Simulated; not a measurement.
**GdTiSi (P4/nmm): how the settings move a calculation**

Aim: see which settings change the result for GdTiSi (P4/nmm), by how much, and at what cost.

Program: an electronic-structure code. Level of theory: reference: DFT PBE+U, scalar-relativistic, plane waves, PAW. These are calculated values, not measurements.

2 further runs of the same task are left out: 2 set aside as unsound or not needed. Runs told in other sessions of the task aren't counted.

## 1. The starting structure

The structure is tetragonal, space group P4/nmm (No. 129). The conventional cell has a = 4.046 Å, b = 4.046 Å, c = 7.640 Å, α = 90.00°, β = 90.00°, γ = 90.00°. Gd (site symmetry 4mm) has 5 Si at 2.97 to 3.11 Å and 4 Ti at 3.35 Å in its first shell of neighbours. Ti (site symmetry -4m2) is surrounded by 4 Si at 2.75 Å and 4 Ti at 2.86 Å. Si (site symmetry 4mm) has 4 Ti at 2.75 Å and 5 Gd at 2.97 to 3.11 Å in its first shell of neighbours.

Structure file:

```
Gd Ti Si
1.0
     4.04600    0.00000    0.00000
     0.00000    4.04600    0.00000
     0.00000    0.00000    7.64000
Gd Ti Si
2 2 2
Direct
  0.50000 0.00000 0.65100
  0.00000 0.50000 0.34900
  0.00000 0.00000 0.00000
  0.50000 0.50000 0.00000
  0.50000 0.00000 0.24400
  0.00000 0.50000 0.75600
```

## 2. Baseline

The input, input.yaml:

```yaml
crystal:
  lattice:
    - [4.0460001484, 0.0, 0.0]
    - [0.0, 4.0460001484, 0.0]
    - [0.0, 0.0, 7.6400002803]
  atoms:
    - { symbol: Gd, position: [0.5, 0.0, 0.651], spin: 7.88 }
    - { symbol: Gd, position: [0.0, 0.5, 0.349], spin: -7.74 }
    - { symbol: Ti, position: [0.0, 0.0, 0.0] }
    - { symbol: Ti, position: [0.5, 0.5, 0.0] }
    - { symbol: Si, position: [0.5, 0.0, 0.244] }
    - { symbol: Si, position: [0.0, 0.5, 0.756] }
basis:
  ecutwfc: 420
  ecutrho_ratio: 4
kpoints:
  mp_grid: { grid: [6, 6, 4] }
hamiltonian:
  xc: pbe
  hubbard: { sites: [{ species: Gd, l: f, u_eff: 6.0 }] }
scf:
  occupations: { method: gaussian, width: 0.05 }
  lower_state_search: "off"
output:
  forces: true
  stress: true
  eigenvalues: true
  populations: true
magnetization:
  spin_polarized: true
relax:
  f_tol: 0.015
  max_steps: 40
  cell: { stress_tol: 0.15, fix: [volume] }
checkpoint:
  read: start.run
  write: ck
  compress: false
  write_wavefunctions: false
  write_every: 100000
```

On the command line:

```bash
$ dft run input.yaml --threads 8 --pin off --max-ram 12288MiB --backend cpu --events-out ev --progress --plain --runs-dir out
```

From the output:

```text
[...]
Basis set: ecut = 420 eV, 2457 PW (Γ), exchange–correlation on 60×60×108 points (8 copies of the dense FFT grid, shifted against one another)
[...]
Magnetic group: BNS 99.163 (UNI 823), of the structure as read, at distance tolerance 5.0e-5 Å
k-points: 30 of 144 (time reversal used)
[...]
SCF iter   1: F=—  HF=-24938.818695 eV  |F-HF|=—  |Δ(HF+E_count)|=         —  Δρ=4.78e-6 (↑4.78e-6 ↓4.46e-6)  dr2=3.10e-8  dr2_m=1.76e-8  M=-0.539 μB ∫|m|=15.617 μB  β_m=0.30  ethr=1.89e-7  ⟨swp⟩=3.7  Hψ=22211  notcnv=0
[...]
preconditioner: auto → Kerker (q_TF=auto, 2.465 Å⁻¹)  [metal: Δε(μ)=0.007 eV  Ē_g=11.287 eV  σ=0.050 eV  W_gap=0.08  n_scr=36 (ndim 8)  ℏωp=23.0 eV  f_vac=0.000  D(μ)=6.52/eV (n_scr^D=54)]
[...]
SCF iter   2: F=—  HF=-24938.818692 eV  |F-HF|=—  |Δ(HF+E_count)|=   3.06e-6  Δρ=3.98e-6 (↑3.98e-6 ↓3.66e-6)  dr2=1.59e-8  dr2_m=1.40e-8  M=-0.539 μB ∫|m|=15.617 μB  β_m=0.43  ethr=4.56e-11  ⟨swp⟩=6.2  Hψ=15513  notcnv=0
[...]
relax step   1: F+E_penalty+E_count = -24938.81869204 eV  Δ(F+E_penalty+E_count) = +0.000e0 eV  max|allowed force component| = 6.158e-1 eV/Å  Δτ_max = 0.0000 Å  P = +0.403 GPa  Ω = 125.068 Å³  fix = [volume]  reactions: volume +0.403 GPa  (3 SCF iters, dr2 thr
[...]
relax step   2: F+E_penalty+E_count = -24938.86662227 eV  Δ(F+E_penalty+E_count) = -4.793e-2 eV  max|allowed force component| = 3.538e-1 eV/Å  Δτ_max = 0.1205 Å  P = +1.810 GPa  Ω = 125.068 Å³  energy of the carried Pulay correction = +1.542e-17 eV  fix = [vol
[...]
relax step   3: F+E_penalty+E_count = -24938.88518570 eV  Δ(F+E_penalty+E_count) = -1.856e-2 eV  max|allowed force component| = 1.405e-2 eV/Å  Δτ_max = 0.0489 Å  P = +1.128 GPa  Ω = 125.068 Å³  energy of the carried Pulay correction = +8.098e-16 eV  fix = [vol
[...]
relax step   4: F+E_penalty+E_count = -24938.88586279 eV  Δ(F+E_penalty+E_count) = -6.771e-4 eV  max|allowed force component| = 8.018e-3 eV/Å  Δτ_max = 0.0032 Å  P = +1.068 GPa  Ω = 125.068 Å³  fix = [volume]  reactions: volume +1.068 GPa  (9 SCF iters, dr2 th
[...]
SCF iter   9: F=—  HF=-24938.885878 eV  |F-HF|=—  |Δ(HF+E_count)|=   3.96e-9  Δρ=3.35e-7 (↑2.49e-7 ↓3.35e-7)  dr2=9.49e-10  dr2_m=2.63e-11  M=-0.179 μB ∫|m|=15.251 μB  β_m=0.95  ethr=5.59e-12  ⟨swp⟩=2.2  Hψ=4950  notcnv=0
SCF iter  10: F=-24938.885878 eV  HF=-24938.885878 eV  |F-HF|=4.73e-11  |Δ(HF+E_count)|=  2.58e-10  Δρ=8.39e-8 (↑6.81e-8 ↓8.39e-8)  dr2=5.55e-11  dr2_m=1.59e-12  M=-0.179 μB ∫|m|=15.251 μB  ethr=1.00e-12  ⟨swp⟩=5.0  Hψ=9542  notcnv=0
[...]
relax step   5: F+E_penalty+E_count = -24938.88587823 eV  Δ(F+E_penalty+E_count) = -1.544e-5 eV  max|allowed force component| = 7.952e-3 eV/Å  Δτ_max = 0.0000 Å  P = +1.068 GPa  Ω = 125.068 Å³  fix = [volume]  reactions: volume +1.068 GPa  stress off target by
[...]
SCF converged after 10 iterations
Magnetization: -0.1791 μB (33.9104 up, 34.0896 down)
[...]
Free energy (F): -24938.885878 eV
[...]
E sigma→0 (E₀):  -24938.881551 eV
[...]
Fermi energy:    12.222141 eV
[...]
  P = ⅓ Tr σ = 1.0678 GPa (10.678 kbar)
[...]
--- Relaxed structure (4 steps of the walk, 4 accepted, 1 SCFs on fresh bases) ---
[...]
```

Wall time 35 s (8 threads of Arm Neoverse V2, shared host); peak memory 0.91 GiB.

## 3. Variant: symmetry.detect false, ecutwfc 29.4 Ry, occupations.method methfessel_paxton, occupations.width 0.15, lower_state_search left out

The input, input.yaml:

```yaml
crystal:
  lattice:
    - [4.053069457944, 1.475402932877e-33, -2.154577951876e-18]
    - [1.475402932877e-33, 4.053069457944, 3.583817025074e-33]
    - [-4.068456636803e-18, 6.76726694806e-33, 7.613372349983]
  atoms:
    - { symbol: Gd, position: [0.5, 7.179792946703e-34, 0.6541370912172], spin: 7.0 }
    - { symbol: Gd, position: [-1.370656591191e-18, 0.5, 0.345263948104], spin: -7.0 }
    - { symbol: Ti, position: [1.524254827221e-19, -3.054387054675e-34, 0.0004154720572473] }
    - { symbol: Ti, position: [0.5, 0.5, 0.0004154720572473] }
    - { symbol: Si, position: [0.5, -4.244407985067e-34, 0.231094640782] }
    - { symbol: Si, position: [4.649519474611e-18, 0.5, 0.7686733757823] }
  symmetry: { detect: false }
basis:
  ecutwfc: "29.4 Ry"
  ecutrho_ratio: 4
kpoints:
  mp_grid: { grid: [6, 6, 4] }
hamiltonian:
  xc: pbe
  hubbard: { sites: [{ species: Gd, l: f, u_eff: 6.0 }] }
scf:
  occupations: { method: methfessel_paxton, width: 0.15 }
output:
  forces: true
  stress: true
magnetization:
  spin_polarized: true
```

On the command line:

```bash
$ dft run input.yaml --threads 8 --pin off --max-ram 12288MiB --backend cpu --events-out ev --progress --plain --runs-dir out
```

What it wrote, cut to the lines that bear on the results:

```text
Warning: basis.ecutwfc = 400.00737781602356 eV is below the records' recommended 420 eV, and the density's cutoff is lower with it unless basis.ecutrho_ratio is high enough to keep the records' density cutoff: compare with a run at a higher cutoff
Warning: basis.ecutrho_ratio = 4 (ecutrho = 1600.0295112640943 eV) is below the records' recommended 1680 eV
Warning: RAYON_NUM_THREADS=8 ignored (pool sized by the plan → 8); use --threads N
Gd: projections on atomic orbitals take those of the free atom [Kr 4d10] 4f7 5s2 5p6 5d1 6s2, of charge +0.00 (hamiltonian.pseudopotentials.projection_atoms); the dataset's partial waves leave at most 2.5e-4 of an orbital's norm unspanned inside its sphere
Ti: projections on atomic orbitals take those of the free atom [Ne] 3s2 3p6 3d2 4s2, of charge +0.00 (hamiltonian.pseudopotentials.projection_atoms); the dataset's partial waves leave at most 4.1e-7 of an orbital's norm unspanned inside its sphere
Si: projections on atomic orbitals take those of the free atom [Ne] 3s2 3p2, of charge +0.00 (hamiltonian.pseudopotentials.projection_atoms); the dataset's partial waves leave at most 6.1e-8 of an orbital's norm unspanned inside its sphere
[...]
Pseudopotentials: kind: paw
Pseudopotential: Gd, paw, valence charge 18, recommended cutoff 420 eV (normal), Gd.paw
Pseudopotential: Ti, paw, valence charge 12, recommended cutoff 420 eV (normal), Ti.paw
Pseudopotential: Si, paw, valence charge 4, recommended cutoff 420 eV (normal), Si.paw
Functional definition: PBE
[...]
Crystal: 6 atoms, lattice volume = 125.068 Å³
[...]
this state was not tested for a lower state beside it, because cold or Methfessel-Paxton smearing, or corrected tetrahedra, fill the levels in a way that the test cannot read (fill_not_monotonic; see scf.lower_state_search)
SCF converged after 21 iterations (11 of them in the search for the orbital order of the open f shells)
Magnetization: -0.1737 μB (33.9132 up, 34.0868 down)
Absolute magnetization: 15.3358 μB (∫|ρ↑−ρ↓|, with the PAW one-centre terms)
Spin contamination: 7.3499 ħ² per cell (⟨S²⟩ above its minimum at these occupations)
Per-site moments (μB) at R_I (Å): [(7.177198104917725, 1.2357169140614692), (-7.05121387584704, 1.2353819271437787), (-0.20376872231342108, 1.1061804496342211), (-0.2037664304211013, 1.1061804496342211), (0.02657170551403895, 1.1061804496342211), (-0.0342028518259065, 1.108369511449171)]
Free energy (F): -24938.879073 eV
[...]
E sigma→0 (E₀):  -24938.879182 eV
Entropy (-TS):   0.000438 eV (0.073 meV/atom)
Fermi energy:    12.225768 eV
Step filling:    the computed levels leave a gap of 0.0010 eV = 0.0 smearing widths at the electron count; against every level under it full and every level over it empty, smearing changes F+E_penalty+E_count by +0.089 meV and its σ→0 estimate by -0.021 meV
[...]
--- Forces (eV/Å), atoms counted from 1 ---
  atom   1  Gd    -0.00000003    -0.00000001     0.01041941
  atom   2  Gd    -0.00000001     0.00000001     0.01469183
  atom   3  Ti     0.00000004    -0.00000005    -0.02182546
  atom   4  Ti    -0.00000003     0.00000003    -0.02182609
  atom   5  Si     0.00000003    -0.00000003     0.01272099
  atom   6  Si     0.00000001     0.00000006     0.00589195
[...]
--- Stress (GPa, compression-positive) ---
        1.090480      -0.000001       0.000000
       -0.000001       1.090479      -0.000000
        0.000000      -0.000000       1.078275
  P = ⅓ Tr σ = 1.0864 GPa (10.864 kbar)
Occupation matrices written to <dir>
```

Run time: 34 s. Hardware: 8 threads of Arm Neoverse V2, shared host; peak memory 1.2 GiB.

Changing the use of symmetry, cutoff, smearing and search for lower states moves the energy by +0.4 meV/atom (σ→0 values), and the absolute moment goes from 15.25 to 15.34 μB. The log warns that the cutoff is under what these potentials recommend, so the shift holds truncation error.

## 4. Changing settings: symmetry.detect false, n_extra_bands 8, lower_state_search left out

The input, input.yaml:

```yaml
crystal:
  lattice:
    - [4.053069457944, 1.475402932877e-33, -2.154577951876e-18]
    - [1.475402932877e-33, 4.053069457944, 3.583817025074e-33]
    - [-4.068456636803e-18, 6.76726694806e-33, 7.613372349983]
  atoms:
    - { symbol: Gd, position: [0.5, 7.179792946703e-34, 0.6541370912172], spin: 7.0 }
    - { symbol: Gd, position: [-1.370656591191e-18, 0.5, 0.345263948104], spin: -7.0 }
    - { symbol: Ti, position: [1.524254827221e-19, -3.054387054675e-34, 0.0004154720572473] }
    - { symbol: Ti, position: [0.5, 0.5, 0.0004154720572473] }
    - { symbol: Si, position: [0.5, -4.244407985067e-34, 0.231094640782] }
    - { symbol: Si, position: [4.649519474611e-18, 0.5, 0.7686733757823] }
  symmetry: { detect: false }
basis:
  ecutwfc: 420
  ecutrho_ratio: 4
kpoints:
  mp_grid: { grid: [6, 6, 4] }
hamiltonian:
  xc: pbe
  hubbard: { sites: [{ species: Gd, l: f, u_eff: 6.0 }] }
scf:
  occupations: { method: gaussian, width: 0.05 }
  n_extra_bands: 8
output:
  forces: true
  stress: true
magnetization:
  spin_polarized: true
```

On the command line:

```bash
$ dft run input.yaml --threads 8 --pin off --max-ram 12288MiB --backend cpu --events-out ev --progress --plain --runs-dir out
```

What it wrote, cut to the lines that bear on the results:

```text
Warning: RAYON_NUM_THREADS=8 ignored (pool sized by the plan → 8); use --threads N
Gd: projections on atomic orbitals take those of the free atom [Kr 4d10] 4f7 5s2 5p6 5d1 6s2, of charge +0.00 (hamiltonian.pseudopotentials.projection_atoms); the dataset's partial waves leave at most 2.5e-4 of an orbital's norm unspanned inside its sphere
Ti: projections on atomic orbitals take those of the free atom [Ne] 3s2 3p6 3d2 4s2, of charge +0.00 (hamiltonian.pseudopotentials.projection_atoms); the dataset's partial waves leave at most 4.1e-7 of an orbital's norm unspanned inside its sphere
Si: projections on atomic orbitals take those of the free atom [Ne] 3s2 3p2, of charge +0.00 (hamiltonian.pseudopotentials.projection_atoms); the dataset's partial waves leave at most 6.1e-8 of an orbital's norm unspanned inside its sphere
scf.n_extra_bands = 8 over 34 filled bands (N_el = 68.0): the run solves 42 bands
[...]
[... 2 set-up lines as earlier in the session ...]
[...]
WARN: an SCF from ferromagnetic starting moments (-7.00, -7.00, 0.00, 0.00, 0.00, 0.00 Bohr magnetons, atom by atom) was not made, by what the run has read of turns of its moments that order reads lower: the deck asks for what bars it, or types moments that do [...]
Absolute magnetization: 15.2551 μB (∫|ρ↑−ρ↓|, with the PAW one-centre terms)
Spin contamination: 7.3226 ħ² per cell (⟨S²⟩ above its minimum at these occupations)
Per-site moments (μB) at R_I (Å): [(7.165772240039567, 1.2357169140614692), (-7.065411031153193, 1.2353819271437787), (-0.17704829953653445, 1.1061804496342211), (-0.17704505457462988, 1.1061804496342211), (0.02634097439285395, 1.1061804496342211), (-0.03445136865812911, 1.108369511449171)]
Free energy (F): -24938.885878 eV
[...]
E sigma→0 (E₀):  -24938.881548 eV
Entropy (-TS):   -0.008661 eV (-1.443 meV/atom)
Fermi energy:    12.222119 eV
[...]
--- Forces (eV/Å), atoms counted from 1 ---
  atom   1  Gd    -0.00000000     0.00000013     0.00201068
  atom   2  Gd    -0.00000009    -0.00000029     0.00147767
  atom   3  Ti    -0.00000006     0.00000013    -0.00273718
  atom   4  Ti    -0.00000001    -0.00000020    -0.00273984
  atom   5  Si     0.00000009     0.00000023    -0.00602457
  atom   6  Si     0.00000004    -0.00000003     0.00800141
[...]
--- Stress (GPa, compression-positive) ---
        1.125310       0.000000      -0.000000
        0.000000       1.125310      -0.000000
       -0.000000      -0.000000       0.953340
  P = ⅓ Tr σ = 1.0680 GPa (10.680 kbar)
Occupation matrices written to <dir>
```

Caution: the run may have ended on a state that is not the lowest.

Wall time 44 s (8 threads of Arm Neoverse V2, shared host); peak memory 1.3 GiB.

Changing the use of symmetry and search for lower states leaves the energy as it was (0.0 meV/atom).

## 5. Changing settings: hubbard.sites [{species: Gd, l: f, u_eff: 5.0}], hubbard.double_counting fll, n_extra_bands 16, lower_state_search left out

The input, input.yaml:

```yaml
crystal:
  lattice:
    - [4.053069457944, 1.475402932877e-33, -2.154577951876e-18]
    - [1.475402932877e-33, 4.053069457944, 3.583817025074e-33]
    - [-4.068456636803e-18, 6.76726694806e-33, 7.613372349983]
  atoms:
    - { symbol: Gd, position: [0.5, 7.179792946703e-34, 0.6541370912172], spin: 7.0 }
    - { symbol: Gd, position: [-1.370656591191e-18, 0.5, 0.345263948104], spin: -7.0 }
    - { symbol: Ti, position: [1.524254827221e-19, -3.054387054675e-34, 0.0004154720572473] }
    - { symbol: Ti, position: [0.5, 0.5, 0.0004154720572473] }
    - { symbol: Si, position: [0.5, -4.244407985067e-34, 0.231094640782] }
    - { symbol: Si, position: [4.649519474611e-18, 0.5, 0.7686733757823] }
basis:
  ecutwfc: 420
  ecutrho_ratio: 4
kpoints:
  mp_grid: { grid: [6, 6, 4] }
hamiltonian:
  xc: pbe
  hubbard: { sites: [{ species: Gd, l: f, u_eff: 5.0 }], double_counting: fll }
scf:
  occupations: { method: gaussian, width: 0.05 }
  n_extra_bands: 16
output:
  forces: true
  stress: true
magnetization:
  spin_polarized: true
```

On the command line:

```bash
$ dft run input.yaml --threads 8 --pin off --max-ram 12288MiB --backend cpu --events-out ev --progress --plain --runs-dir out
```

What it wrote, cut to the lines that bear on the results:

```text
Warning: RAYON_NUM_THREADS=8 ignored (pool sized by the plan → 8); use --threads N
Gd: projections on atomic orbitals take those of the free atom [Kr 4d10] 4f7 5s2 5p6 5d1 6s2, of charge +0.00 (hamiltonian.pseudopotentials.projection_atoms); the dataset's partial waves leave at most 2.5e-4 of an orbital's norm unspanned inside its sphere
Ti: projections on atomic orbitals take those of the free atom [Ne] 3s2 3p6 3d2 4s2, of charge +0.00 (hamiltonian.pseudopotentials.projection_atoms); the dataset's partial waves leave at most 4.1e-7 of an orbital's norm unspanned inside its sphere
Si: projections on atomic orbitals take those of the free atom [Ne] 3s2 3p2, of charge +0.00 (hamiltonian.pseudopotentials.projection_atoms); the dataset's partial waves leave at most 6.1e-8 of an orbital's norm unspanned inside its sphere
scf.n_extra_bands = 16 over 34 filled bands (N_el = 68.0): the run solves 50 bands
[...]
[... 2 set-up lines as earlier in the session ...]
[...]
WARN: an SCF from ferromagnetic starting moments (-7.00, -7.00, 0.00, 0.00, 0.00, 0.00 Bohr magnetons, atom by atom) was not made, by what the run has read of turns of its moments that order reads lower: the deck asks for what bars it, or types moments that do [...]
Absolute magnetization: 15.2382 μB (∫|ρ↑−ρ↓|, with the PAW one-centre terms)
Spin contamination: 7.3155 ħ² per cell (⟨S²⟩ above its minimum at these occupations)
Per-site moments (μB) at R_I (Å): [(7.159928165754532, 1.2357169140614692), (-7.062474447264001, 1.2353819271437787), (-0.17579009745943747, 1.1061804496342211), (-0.1757900974594367, 1.1061804496342211), (0.026547204525522033, 1.1061804496342211), (-0.034546542385240894, 1.108369511449171)]
Free energy (F): -24938.908371 eV
[...]
E sigma→0 (E₀):  -24938.904031 eV
Entropy (-TS):   -0.008680 eV (-1.447 meV/atom)
Fermi energy:    12.221072 eV
[...]
--- Forces (eV/Å), atoms counted from 1 ---
  atom   1  Gd     0.00000000    -0.00000000     0.00589874
  atom   2  Gd     0.00000000     0.00000000    -0.00155345
  atom   3  Ti     0.00000000    -0.00000000    -0.00302109
  atom   4  Ti     0.00000000     0.00000000    -0.00302109
  atom   5  Si     0.00000000    -0.00000000    -0.00137728
  atom   6  Si     0.00000000     0.00000000     0.00311125
[...]
--- Stress (GPa, compression-positive) ---
        1.061579       0.000000      -0.000000
        0.000000       1.061579      -0.000000
       -0.000000      -0.000000       0.916957
  P = ⅓ Tr σ = 1.0134 GPa (10.134 kbar)
Occupation matrices written to <dir>
```

Caution: the run may have ended on a state that is not the lowest.

Wall time 16 s (8 threads of Arm Neoverse V2, shared host); peak memory 0.89 GiB.

The U term adds an energy of its own, so the shift says nothing about which run is better.

## 6. Side by side

```
                                                                                                                                 run     ending                                                   energy change  pressure (GPa)  gap (eV)  abs. moment (μB)  force (eV/Å)  cycles  time
                                                                                                                           reference  converged                                                               0             1.1      0.00             15.25          0.01       -  35 s
1: symmetry.detect false, ecutwfc 29.4 Ry, occupations.method methfessel_paxton, occupations.width 0.15, lower_state_search left out  converged                                             +0.4 meV/atom (σ→0)             1.1      0.00             15.34          0.02      21  34 s
                                                              2: symmetry.detect false, n_extra_bands 8, lower_state_search left out  converged                                                    0.0 meV/atom             1.1      0.00             15.26          0.01      27  44 s
      3: hubbard.sites [{species: Gd, l: f, u_eff: 5.0}], hubbard.double_counting fll, n_extra_bands 16, lower_state_search left out  converged  -3.7 meV/atom (Hubbard term changed: no physical gain or loss)             1.0      0.00             15.24          0.01      23  16 s
```

Times don't compare one to one where runs were asked for different outputs or read a saved state (see the inputs); cycles may leave out searches for a lower state.

Run 1 ran under the cutoff that the potentials recommend, as the log warns, so basis error is mixed into its values. A changed U is a change of model: its shifts are not errors of convergence. Of the variants the dearest is «symmetry.detect false, n_extra_bands 8, lower_state_search left out» (44 s), the cheapest «hubbard.sites [{species: Gd, l: f, u_eff: 5.0}], hubbard.double_counting fll, n_extra_bands 16, lower_state_search left out» (16 s), on a shared host.
